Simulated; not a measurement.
**TiAl: symmetry broken, then relaxed**

Aim: for TiAl, break the symmetry and see whether a relaxation comes back.

Method: DFT PBEsol, scalar-relativistic, plane waves, PAW.

2 further runs of the same task are left out: 2 set aside as unsound or not needed.

**1. The system as given**

The structure is tetragonal, space group P4/mmm (No. 123). Conventional cell: a = 2.795 Å, b = 2.795 Å, c = 4.039 Å, α = 90.00°, β = 90.00°, γ = 90.00°. Around Ti (site symmetry 4/mmm) lie 4 Ti at 2.80 Å and 8 Al at 2.83 Å. Around Al (site symmetry 4/mmm) lie 4 Al at 2.80 Å and 8 Ti at 2.83 Å.

As a file:

```
Ti Al
1.0
    -2.79516    0.00000    0.00000
     0.00000    2.79516    4.03874
     0.00000    2.79516   -4.03874
Ti Al
2 2
Direct
  0.00000 0.50000 0.50000
  0.00000 0.00000 0.00000
  0.50000 0.50000 0.00000
  0.50000 0.00000 0.50000
```

It is built from the cell relaxed beforehand with the same method (15.78 Å³/atom).

**2. Zero of energy**

The cell is repeated 2 times, 4 atoms in all. The reference gives a free energy of -5998.5541 eV, pressure -0.01 GPa, largest force 0.000 eV/Å and gap on the mesh none (metal). It was computed beforehand with the settings of the runs below.

**3. Breaking the symmetry**

A zone-boundary wave of random shape, sigma 0.05 Å. Displacements in the unstrained cell, with the mean shift removed:

```tsv
atom	ux (Å)	uy (Å)	uz (Å)
Ti1	-0.009	0.005	-0.035
Ti2	0.009	-0.005	0.035
Al3	-0.066	-0.009	-0.029
Al4	0.066	0.009	0.029
```

**4. The disturbed cell, one point**

Contents of input.yaml:

```yaml
crystal:
  lattice:
    - [-2.7951585985, 0.0, 0.0]
    - [0.0, 2.7951585985, 4.0387404749]
    - [0.0, 2.7951585985, -4.0387404749]
  atoms:
    - { symbol: Ti, position: [0.0033091094, 0.4966110519, 0.5052090097] }
    - { symbol: Ti, position: [-0.0033091094, 0.0033889481, -0.0052090097] }
    - { symbol: Al, position: [0.523607475, 0.4947465173, 0.0020083712] }
    - { symbol: Al, position: [0.476392525, 0.0052534827, 0.4979916288] }
basis:
  ecutwfc: 420
kpoints:
  mp_grid: { grid: [12, 8, 8] }
hamiltonian:
  xc: pbesol
scf:
  occupations: { method: gaussian, width: 0.15 }
output:
  forces: true
  stress: true
  eigenvalues: true
```

Started as:

```
$ dft run input.yaml --threads 1 --pin off --max-ram 2560MiB --backend cpu --events-out ev --progress --plain --runs-dir out
```

Log, cut to the lines that bear on the results:

```text
Warning: RAYON_NUM_THREADS=1 ignored (pool sized by the plan → 1); use --threads N
[...]
Pseudopotentials: kind: paw
Pseudopotential: Ti, paw, valence charge 12, recommended cutoff 420 eV (normal), Ti.paw
Pseudopotential: Al, paw, valence charge 3, recommended cutoff 420 eV (normal), Al.paw
Functional definition: PBEsol
[...]
Crystal: 4 atoms, lattice volume = 63.109 Å³
Basis set: ecut = 420 eV, 1237 PW (Γ), exchange–correlation on 40×72×72 points (8 copies of the dense FFT grid, shifted against one another)
Bands: 19, of which v1, the nominal top of the filled ones, is band 15 counted from 1 (14 counted from 0)
Symmetry: 2 space group operations
Space group: P-1 (ITA 2), of the structure as read, at distance tolerance 4.0e-5 Å
k-points: 388 of 768
[...]
SCF iter   1: F=—  HF=-5998.515021 eV  |F-HF|=—  |Δ(HF+E_count)|=         —  Δρ=4.33e-3  dr2=8.48e-3  ethr=1.77e-3  ⟨swp⟩=5.3  Hψ=34801  notcnv=0
[...]
SCF iter   6: F=-5998.512074 eV  HF=-5998.512074 eV  |F-HF|=4.31e-9  |Δ(HF+E_count)|=   6.52e-8  Δρ=4.01e-6  dr2=8.05e-9  ethr=3.33e-10  ⟨swp⟩=4.8  Hψ=26391  notcnv=0
[...]
SCF converged after 6 iterations
Free energy (F): -5998.512074 eV
[...]
E sigma→0 (E₀):  -5998.492330 eV
Entropy (-TS):   -0.039490 eV (-9.872 meV/atom)
Fermi energy:    11.241727 eV
[...]
--- Forces (eV/Å), atoms counted from 1 ---
  atom   1  Ti     0.04560162     0.06398570     0.32445366
  atom   2  Ti    -0.04560162    -0.06398570    -0.32445366
  atom   3  Al     0.32821711     0.24653015     0.23362194
  atom   4  Al    -0.32821711    -0.24653015    -0.23362194
[...]
--- Stress (GPa, compression-positive) ---
        0.253692       0.237223       0.178501
        0.237223       0.131037       0.194141
        0.178501       0.194141       0.212694
  P = ⅓ Tr σ = 0.1991 GPa (1.991 kbar)
--- Band table (eV; the first three rows and the last of 388) ---
  k-point 0: bands = ["-45.0572", "-44.9898", "-21.6329", "-21.5624", "-21.5118", "-21.1053", "-21.1025", "-21.0548", "2.0976", "6.2713", "8.2759", "9.3010", "10.0266", "10.1373", "10.3723", "10.8946", "12.6563", "13.0691", "13.4742"]
[...]
```

Wall time 25 s (1 thread of Intel Xeon Platinum 8259CL at 2.50GHz (Skylake/Cascade Lake), shared host); peak memory 0.67 GiB.

**5. Relaxation of the disturbed structure**

input.yaml: that of step 4 with these lines changed.

```diff
@@ -22 +22,5 @@
   eigenvalues: true
+relax:
+  adjacent_minimum: "off"
+  f_tol: 0.01
+  max_steps: 80
```

Started as:

```
$ dft run input.yaml --threads 1 --pin off --max-ram 2560MiB --backend cpu --events-out ev --progress --plain --runs-dir out
```

Log, cut to the lines that bear on the results:

```text
Warning: output.stress: scf.convergence.dr2_threshold = 1e-7 eV (the SCF's general default) is looser than the 4e-10 eV advised for a printed stress (1e-10 eV for each atom of the cell: 4). What an SCF threshold leaves in a stress goes as its square root, and in the free energy as the [...]
Warning: RAYON_NUM_THREADS=1 ignored (pool sized by the plan → 1); use --threads N
[...]
[... 4 set-up lines as earlier in the session ...]
[...]
Crystal: 4 atoms, lattice volume = 63.109 Å³
Basis set: ecut = 420 eV, 1237 PW (Γ), exchange–correlation on 40×72×72 points (8 copies of the dense FFT grid, shifted against one another)
Bands: 19, of which v1, the nominal top of the filled ones, is band 15 counted from 1 (14 counted from 0)
[... 2 set-up lines as earlier in the session ...]
k-points: 388 of 768
[...]
  atom   2  Ti     0.00010915     0.00052832     0.00031944
  atom   3  Al    -0.00182922     0.00034943    -0.00123006
  atom   4  Al     0.00182922    -0.00034943     0.00123006
[...]
--- Stress (GPa, compression-positive) ---
        0.171909       0.000003       0.000004
        0.000003      -0.022546       0.000002
        0.000004       0.000002      -0.169766
  P = ⅓ Tr σ = -0.0068 GPa (-0.068 kbar)
--- Band table (eV; the first three rows and the last of 388) ---
  k-point 0: bands = ["-45.0597", "-44.9922", "-21.6337", "-21.5655", "-21.5141", "-21.1052", "-21.1048", "-21.0572", "2.0973", "6.2725", "8.2769", "9.3030", "10.0271", "10.1345", "10.3655", "10.9022", "12.6423", "13.0657", "13.4868"]
[...]
--- Relaxed structure (4 steps of the walk, 4 accepted, 0 SCFs on fresh bases) ---
  F+E_penalty+E_count = -5998.55406240 eV   max|allowed force component| = 1.829e-3 eV/Å
  atoms:
    - { symbol: Ti, position: [-8.165017795688125e-6, 0.5000102438965974, 0.4999870410821512] }
    - { symbol: Ti, position: [8.165017795688125e-6, -1.024389659748943e-5, 1.295891784879812e-5] }
    - { symbol: Al, position: [0.49986807635996183, 0.5000018734088867, -3.4414827772166756e-5] }
    - { symbol: Al, position: [0.5001319236400381, -1.873408886632344e-6, 0.5000344148277722] }
```

It took 96 s on 1 thread of Intel Xeon Platinum 8259CL at 2.50GHz (Skylake/Cascade Lake), shared host; peak memory 0.71 GiB.

Step by step:

| step | E - E(step 1) (eV/cell) | largest force component (eV/Å) |
| --- | --- | --- |
| 1 | 0.0000 | 0.3282 |
| 2 | -0.0349 | 0.1304 |
| 3 | -0.0420 | 0.0018 |
| 4 | -0.0420 | 0.0018 |

Step 1 is the start.

**6. Summary of results**

| quantity | value |
| --- | --- |
| cost of the disturbance | 10.5 meV/atom |
| end of the relaxation, from the reference | +0.0 meV/atom |
| final space group | P4/mmm (tolerance 0.05 Å; reference P4/mmm) |

In words: It comes back to the reference (within 1.5 meV/atom), so the structure resists this disturbance.
